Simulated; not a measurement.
**Zr3S2: the effect of target pressure**

The system is Zr3S2.

```xyz
5
Lattice="2.9025 1.6758 3.4878 -2.9025 1.6758 3.4878 0.0000 -3.3516 3.4878" Properties=species:S:1:pos:R:3 pbc="T T T"
Zr    0.9832    1.7029    5.2317
Zr    0.9832   -1.7029    5.2317
Zr   -1.9663    0.0000    5.2317
S     0.0000    0.0000    6.9583
S     0.0000    0.0000    3.5050
```

The cell comes from a database or a generator and needn't be the stable form of this composition.

Alike in all runs:

* Program: an electronic-structure code
* Task: relaxation of cell and atoms
* Functional: PBEsol
* Potentials or basis: built-in PAW
* Cutoff: 420 eV (not typed: the program's choice for these potentials)
* k mesh: 6 × 6 × 6
* Occupations: fermi-dirac, width 0.05 eV
* Spin: no spin polarisation

Each run relaxes the cell or the atoms first.

```tsv
target pressure	relaxed volume (Å³/atom)
0 GPa	19.52
2 GPa	?
5 GPa	18.81
10 GPa	18.21
20 GPa	17.23
30 GPa	16.45
```

**Question.** What does the run with target pressure 2 GPa give?

**Answer.** Relaxed volume 19.22 Å³/atom.

Worked out: In Murnaghan's law V^(-B') rises as a straight line in P. The other rows fit best with B' = 3.6, V0 = 19.52 Å³/atom and B0 = 127 GPa, which gives 19.22 Å³/atom at 2 GPa, against the run's 19.22.

Caveats: the plane-wave basis is chosen anew once the cell has moved, so the energies of steps on either side of that aren't comparable; the PAW data sets come from PBE, with cores solved anew for the run's functional, which leaves a small shift of forces and pressure; the volume moved by over 15 % (some runs).

Cost: 6 timed runs behind this (PBEsol cell relaxation; inputs of 5 atoms) took 80 s to 1.8 min of wall time each (median 1.7 min), on 2 threads of Intel Xeon at 2.5 GHz (Skylake/Cascade Lake). Launch command: `dft run input.yaml --threads 2 --pin off --max-ram 5632MiB --backend cpu --events-out ev --progress --plain --runs-dir out`. The hosts were shared, and the program was a development build.
